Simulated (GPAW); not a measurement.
The system is CsEu.

```xyz
2
Lattice="4.4644 0.0000 0.0000 -2.2322 3.8663 0.0000 0.0000 0.0000 8.0086" Properties=species:S:1:pos:R:3 pbc="T T T"
Eu    2.2322    1.2888    0.0000
Cs    0.0000    0.0000    4.0043
```

The cell comes from a database or a generator and needn't be the stable form of this composition.

Base run:

* Program: GPAW 26.7.0
* Functional: LDA
* Potentials or basis: the program's PAW data sets (release 1.2.1) made for this functional
* Cutoff: 800 eV
* Basis: pw
* k mesh: 7 × 7 × 4
* Occupations: gaussian, width 0.02 eV
* Spin: collinear spin, ferromagnetic start
* Starting moments: [7.0, 0.0] μB

Its results: band gap on the k mesh none (metal or under the smearing width); pressure -1.1 GPa; net moment 7.50 μB per cell; site moments Eu +6.78; Cs +0.01 μB.

Problem. The run is repeated on the same cell with these changes: functional from LDA to PBE; potentials or basis from the program's PAW data sets (release 1.2.1) made for this functional to GPAW PAW data sets (gpaw-data 1.2.1). What comes out?

Solution. Band gap on the k mesh none (metal or under the smearing width); pressure -0.2 GPa; net moment 7.72 μB per cell; site moments Eu +6.78; Cs +0.01 μB.

Caveats: one-centre terms of the f shell are cut off; spin-orbit coupling is left out, which moves the levels of the heavy elements; without U or exact exchange the f levels are misplaced, which can close gaps and shift moments and volumes.

Wall times with 2 atoms in the input: LDA single point, 4.5 min; PBE single point, 5.2 min. They ran on one thread of Arm Neoverse V2. This isn't a like-for-like benchmark. The hosts were shared with other jobs, which can slow a run.
